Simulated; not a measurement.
# C2H9Si2 radical: one molecule under many settings, part 2 of 2

Gaussian basis; the settings change from run to run. Earlier steps stand in the parts before.

## Step 6: LC-wPBE/def2-TZVPD

Options: restricted open-shell orbitals.

Input file in.yaml:

```yaml
crystal:
  periodic: [false, false, false]
  atoms:
    - {symbol: C, position_ang: [-2.168295, 0.375364, 0.773346]}
    - {symbol: Si, position_ang: [-1.033010, -1.093556, 0.461358]}
    - {symbol: Si, position_ang: [1.236369, -0.585872, 0.337992]}
    - {symbol: C, position_ang: [1.700642, 0.557008, -1.082243]}
    - {symbol: H, position_ang: [-1.841311, 0.937649, 1.650309]}
    - {symbol: H, position_ang: [-2.171783, 1.053897, -0.085200]}
    - {symbol: H, position_ang: [-3.194798, 0.043337, 0.943069]}
    - {symbol: H, position_ang: [-1.516237, -1.880972, -0.713015]}
    - {symbol: H, position_ang: [1.990259, -1.866028, 0.219685]}
    - {symbol: H, position_ang: [1.627715, 0.049694, 1.629652]}
    - {symbol: H, position_ang: [1.441081, 0.105874, -2.042229]}
    - {symbol: H, position_ang: [2.774968, 0.758139, -1.076624]}
    - {symbol: H, position_ang: [1.174699, 1.510766, -1.001200]}
basis:
  gaussian: {orbitals: def2-TZVPD}
magnetization: {spin_polarized: false, initial_magnetization: 1}
hamiltonian: {xc: {name: LC-wPBE}}
```

Started as:

```sh
$ dft run in.yaml --threads 2 --pin off --events-out ev --progress --plain --max-ram 32768MiB --backend cpu
```

Standard output:

```text
Functional definition: LC-wPBE
  name "LC-wPBE"
  cite "Vydrov & Scuseria, J. Chem. Phys. 125, 234109 (2006) doi:10.1063/1.2409292"
  cite "Heyd & Scuseria, J. Chem. Phys. 120, 7274 (2004) doi:10.1063/1.1668634"
  cite "Ernzerhof & Perdew, J. Chem. Phys. 109, 3313 (1998) doi:10.1063/1.476928"
  cite "Perdew, Burke & Ernzerhof, Phys. Rev. Lett. 77, 3865 (1996) doi:10.1103/PhysRevLett.77.3865"
  parent pbe
  parameter omega = 0.4/bohr
  exchange = pbe_x_sr(omega) + exact_x_lr(omega)
  correlation = pbe_c
1357 factors; their error is unknown
731 factors; integrals over basis functions are off by at most 1.4e-5 eV
mean field evaluation 1: about -17965.5211 eV, gradient 4.5e1 eV
mean field evaluation 2: about -17967.8210 eV, gradient 3.2e1 eV
mean field evaluation 4: about -17970.4022 eV, gradient 6.9e-1 eV
mean field evaluation 8: about -17970.3677 eV, gradient 4.2e-1 eV
mean field evaluation 16: about -17970.3681 eV, gradient 1.9e-5 eV
mean field -17970.36806556 eV, -660.3988456562 hartree, gradient 6.2e-6 eV, S^2 0.750000; 0 other end points of the search recorded, 0 dependent functions left out
reference -17970.36806557 eV, -660.3988456566 hartree; 25, 24 occupied and 216, 217 virtual orbitals, 1357 factors
Total energy: -17970.36806557 eV, -660.3988456566 hartree
```

Run time: 8 s. Hardware: 2 threads of AMD EPYC 7R13, shared host; peak memory 0.68 GiB.

## Step 7: r2SCAN50/def2-TZVPP

This run has D4 dispersion.

Edit in.yaml of step 6 so:

```diff
@@ -17,4 +17,4 @@
 basis:
-  gaussian: {orbitals: def2-TZVPD}
-magnetization: {spin_polarized: false, initial_magnetization: 1}
-hamiltonian: {xc: {name: LC-wPBE}}
+  gaussian: {orbitals: def2-TZVPP}
+magnetization: {spin_polarized: true, initial_magnetization: 1}
+hamiltonian: {xc: {name: r2SCAN50}, dispersion: d4}
```

Started as:

```sh
$ dft run in.yaml --threads 2 --pin off --events-out ev --progress --plain --max-ram 32768MiB --backend cuda --devices 0, --max-vram 18GiB
```

Standard output:

```text
Functional definition: r2SCAN50
  name "r2SCAN50"
  cite "Bursch, Neugebauer, Ehlert & Grimme, J. Chem. Phys. 156, 134105 (2022) doi:10.1063/5.0086040"
  cite "Furness, Kaplan, Ning, Perdew & Sun, J. Phys. Chem. Lett. 11, 8208 (2020) doi:10.1021/acs.jpclett.0c02405"
  cite "Furness, Kaplan, Ning, Perdew & Sun, J. Phys. Chem. Lett. 11, 9248 (2020) doi:10.1021/acs.jpclett.0c03077"
  parent r2scan
  parameter a = 0.5
  parameter k0 = 0.174
  parameter k1 = 0.065
  parameter a1 = 4.9479
  exchange = (1 - a)*r2scan_x(k0 = k0, k1 = k1, a1 = a1) + a*exact_x
  correlation = r2scan_c
1593 factors; their error is unknown
mean field evaluation 1: about -17967.0251 eV, gradient 3.6e1 eV
mean field evaluation 2: about -17968.6321 eV, gradient 3.0e1 eV
mean field evaluation 4: about -17973.1524 eV, gradient 6.1e-1 eV
mean field evaluation 8: about -17973.2530 eV, gradient 2.5e-1 eV
mean field evaluation 16: about -17973.2532 eV, gradient 1.8e-4 eV
mean field -17973.25317008 eV, -660.5048712917 hartree, gradient 2.3e-5 eV, S^2 0.756847; 0 other end points of the search recorded, 0 dependent functions left out
reference -17973.25318039 eV, -660.5048716707 hartree; 25, 24 occupied and 247, 248 virtual orbitals, 1593 factors
Total energy: -17973.34598882 eV, -660.5082823175 hartree
```

Wall time 4.8 s (1 × H100 (card shared with other runs) with 2 threads of AMD EPYC 7R13, shared host); peak host memory 0.94 GiB.

⟨S²⟩ 0.757.

## Step 8: SVWN5/def2-TZVPP

Set apart from the defaults: high accuracy.

Edit in.yaml of step 7 so:

```diff
@@ -19,2 +19,4 @@
 magnetization: {spin_polarized: true, initial_magnetization: 1}
-hamiltonian: {xc: {name: r2SCAN50}, dispersion: d4}
+hamiltonian: {xc: {name: SVWN5}}
+accuracy: high
+output: {forces: true}
```

Same command.

Standard output:

```text
Functional definition: SVWN5
  name "SVWN5"
  cite "Dirac, Proc. Camb. Phil. Soc. 26, 376 (1930) doi:10.1017/S0305004100016108"
  cite "Slater, Phys. Rev. 81, 385 (1951) doi:10.1103/PhysRev.81.385"
  cite "Vosko, Wilk & Nusair, Can. J. Phys. 58, 1200 (1980) doi:10.1139/p80-159"
  exchange = slater_x
  correlation = vwn5_c
4855 factors; integrals over basis functions are off by at most 2.0e-8 eV
mean field evaluation 1: about -17873.6315 eV, gradient 6.3e1 eV
mean field evaluation 2: about -17836.3255 eV, gradient 9.3e1 eV
mean field evaluation 4: about -17891.6217 eV, gradient 7.2e0 eV
mean field evaluation 8: about -17891.9231 eV, gradient 2.3e-1 eV
mean field evaluation 16: about -17891.9234 eV, gradient 1.2e-4 eV
mean field -17891.92335025 eV, -657.5160555404 hartree, gradient 3.1e-8 eV, S^2 0.751852; 0 other end points of the search recorded, 0 dependent functions left out
the calculation of the forces begins
reference -17891.92335472 eV, -657.5160557049 hartree; 25, 24 occupied and 247, 248 virtual orbitals, 4855 factors
Total energy: -17891.92335472 eV, -657.5160557049 hartree
Atom 0 at    -2.168295     0.375364     0.773346 Å, force     0.286081    -0.374121    -0.057851 eV/Å
Atom 1 at    -1.033010    -1.093556     0.461358 Å, force     0.119178     0.301875     0.136814 eV/Å
Atom 2 at     1.236369    -0.585872     0.337992 Å, force    -0.247108     0.139084    -0.244066 eV/Å
Atom 3 at     1.700642     0.557008    -1.082243 Å, force    -0.108654    -0.250455     0.310067 eV/Å
Atom 4 at    -1.841311     0.937649     1.650309 Å, force     0.088263     0.128250     0.209919 eV/Å
Atom 5 at    -2.171783     1.053897    -0.085200 Å, force     0.005844     0.154482    -0.218320 eV/Å
Atom 6 at    -3.194798     0.043337     0.943069 Å, force    -0.246094    -0.088745     0.035156 eV/Å
Atom 7 at    -1.516237    -1.880972    -0.713015 Å, force    -0.053840    -0.082274    -0.114937 eV/Å
Atom 8 at     1.990259    -1.866028     0.219685 Å, force     0.061654    -0.120793    -0.007369 eV/Å
Atom 9 at     1.627715     0.049694     1.629652 Å, force     0.030788     0.054486     0.119500 eV/Å
Atom 10 at     1.441081     0.105874    -2.042229 Å, force    -0.068762    -0.117488    -0.217691 eV/Å
Atom 11 at     2.774968     0.758139    -1.076624 Å, force     0.264099     0.037694     0.019066 eV/Å
Atom 12 at     1.174699     1.510766    -1.001200 Å, force    -0.131451     0.218006     0.029711 eV/Å
Dipole moment:    -0.066686     0.254583    -0.107316 e Å
```

Run time: 8.5 s. Hardware: 1 × H100 (card shared with other runs) with 2 threads of AMD EPYC 7R13, shared host; peak host memory 1.2 GiB.

Largest force 0.475 eV/Å, dipole 1.37 D, ⟨S²⟩ 0.752.

## Step 9: wB97/6-31G

Set apart from the defaults: charge +1, multiplicity 1, the search for lower states set to light.

Edit in.yaml of step 8 so:

```diff
@@ -17,6 +17,5 @@
 basis:
-  gaussian: {orbitals: def2-TZVPP}
-magnetization: {spin_polarized: true, initial_magnetization: 1}
-hamiltonian: {xc: {name: SVWN5}}
-accuracy: high
-output: {forces: true}
+  gaussian: {orbitals: 6-31G}
+total_charge: 1
+hamiltonian: {xc: {name: wB97}}
+scf: {lower_state_search: light}
```

Started as:

```sh
$ dft run in.yaml --threads 2 --pin off --events-out ev --progress --plain --max-ram 32768MiB --backend cpu
```

Standard output:

```text
Functional definition: wB97
  name "wB97"
  cite "Chai & Head-Gordon, J. Chem. Phys. 128, 084106 (2008) doi:10.1063/1.2834918"
  cite "Becke, J. Chem. Phys. 107, 8554 (1997) doi:10.1063/1.475007"
  parameter omega = 0.4/bohr
  parameter cx1 = 1.13116
  parameter cx2 = -2.74915
  parameter cx3 = 12.0900
  parameter cx4 = -5.71642
  parameter css1 = -2.55352
  parameter css2 = 11.8926
  parameter css3 = -26.9452
  parameter css4 = 17.0927
  parameter cos1 = 3.99051
  parameter cos2 = -17.0066
  parameter cos3 = 1.07292
  parameter cos4 = 8.88211
  # The coefficients of nought are those of the uniform gas.
  exchange = spin_sum(e_x_unif_sr(omega)*poly(b97_u_x, 1, cx1, cx2, cx3, cx4)) + exact_x_lr(omega)
  correlation = spin_sum(e_c_pw_same_spin*poly(b97_u_same, 1, css1, css2, css3, css4))
      + integral(e_c_pw_opposite_spin*poly(b97_u_opposite, 1, cos1, cos2, cos3, cos4))
822 factors; integrals over basis functions are off by at most 2.0e-4 eV
396 factors; integrals over basis functions are off by at most 1.2e-5 eV
mean field evaluation 1: about -17958.5943 eV, gradient 4.4e1 eV
mean field evaluation 2: about -17961.0747 eV, gradient 3.1e1 eV
mean field evaluation 4: about -17963.5968 eV, gradient 4.2e-1 eV
mean field evaluation 8: about -17963.5751 eV, gradient 4.9e-2 eV
mean field evaluation 16: about -17963.5751 eV, gradient 7.1e-5 eV
mean field -17963.57510748 eV, -660.1492090513 hartree, gradient 2.2e-5 eV, S^2 0.000000; 0 other end points of the search recorded, 0 dependent functions left out
reference -17963.57509795 eV, -660.1492087013 hartree; 24, 24 occupied and 38, 38 virtual orbitals, 822 factors
Total energy: -17963.57509795 eV, -660.1492087013 hartree
```

Wall time 2.3 s (2 threads of AMD EPYC 7R13, shared host).

## Step 10: RPA/6-31++G**

Options: charge +1, multiplicity 1, a point charge of 0.50 e beside it, the search for lower states set to full.

Edit in.yaml of step 9 so:

```diff
@@ -17,5 +17,6 @@
 basis:
-  gaussian: {orbitals: 6-31G}
+  gaussian: {orbitals: "6-31++G**", point_charges: [{charge: 0.50, position_ang: [6.292, 0.588, 0.405]}]}
 total_charge: 1
-hamiltonian: {xc: {name: wB97}}
-scf: {lower_state_search: light}
+hamiltonian: {xc: {name: PBE}}
+correlation: {method: rpa}
+scf: {lower_state_search: full}
```

Launched as before.

Standard output:

```text
Functional definition: PBE
  name "PBE"
  cite "Perdew, Burke & Ernzerhof, Phys. Rev. Lett. 77, 3865 (1996) doi:10.1103/PhysRevLett.77.3865"
  parent pbe
  parameter kappa = 0.804
  parameter beta = 0.06672455060314922
  exchange = pbe_x(kappa = kappa, mu = beta*pi^2/3)
  correlation = pbe_c(beta = beta)
1233 factors; integrals over basis functions are off by at most 1.1e-3 eV
mean field evaluation 1: about -17927.5727 eV, gradient 1.0e2 eV
mean field evaluation 2: about -17927.5612 eV, gradient 1.0e2 eV
mean field evaluation 4: about -17948.7616 eV, gradient 3.7e1 eV
mean field evaluation 8: about -17954.5460 eV, gradient 4.2e-1 eV
mean field evaluation 16: about -17954.5466 eV, gradient 2.3e-4 eV
mean field evaluation 32: about -17939.0077 eV, gradient 3.7e1 eV
mean field -17954.54657776 eV, -659.8174167039 hartree, gradient 5.1e-6 eV, S^2 0.000000; 1 other end points of the search recorded, 0 dependent functions left out
12 core orbitals not correlated: weight in the atoms' cores, before any rotation towards them, 1.000 or more for the frozen orbitals, at most 0.000 for the correlated occupied ones
reference -17917.36832636 eV, -658.4511411652 hartree; 12, 12 occupied and 114, 114 virtual orbitals, 1233 factors
Total energy: -17941.01175916 eV, -659.3200212946 hartree
```

It took 3.6 s on 2 threads of AMD EPYC 7R13, shared host.

## Step 11: All runs side by side

| level | charge | multiplicity | geometry | functions | energy (eV) | time |
| --- | --- | --- | --- | --- | --- | --- |
| r2SCAN0/cc-pVTZ-DK | 0 | 2 | relaxed | 254 | -18007.340 | 14 s |
| wPBEh/aug-pcseg-2 | 0 | 2 | shaken | 399 | -17968.270 | 5.5 s |
| rPW86-PBE/cc-pVDZ | 0 | 2 | relaxed | 109 | -17996.802 | 6.5 s |
| B3LYP/aug-pcseg-2 | 1 | 1 | relaxed | 399 | -17970.938 | 6.5 s |
| LC-wPBE/def2-TZVPD | 0 | 2 | relaxed | 241 | -17970.368 | 8 s |
| r2SCAN50/def2-TZVPP | 0 | 2 | relaxed | 272 | -17973.346 | 4.8 s |
| SVWN5/def2-TZVPP | 0 | 2 | relaxed | 272 | -17891.923 | 8.5 s |
| wB97/6-31G | 1 | 1 | relaxed | 62 | -17963.575 | 2.3 s |
| RPA/6-31++G** | 1 | 1 | relaxed, point charge | 138 | -17941.012 | 3.6 s |

## Step 12: Outcome

The summary covers parts 1 to 2.

```
                                         quantity                     value
                                             runs                         9
                                         quickest         wB97/6-31G, 2.3 s
                                          slowest  r2SCAN0/cc-pVTZ-DK, 14 s
spread of total energies, same state and geometry                  115.4 eV
                  dipole, same state and geometry            1.27 to 1.37 D
```

What this shows: Run time spans a factor of 6, from wB97/6-31G to r2SCAN0/cc-pVTZ-DK. The jobs differ in tasks and options as well as level. The totals spread over 115 eV; they can't be compared across methods or bases. Some of these runs are scalar-relativistic and others not, which shifts the totals of all-electron atoms past neon by eV; core potentials, where a basis has them, take the core out of the total altogether. At the PBE0-D4/def2-TZVP geometry and in the same state, runs without warnings or point charges leave forces up to 0.47 eV/Å (SVWN5/def2-TZVPP), against 3.4 eV/Å where the atoms were moved.
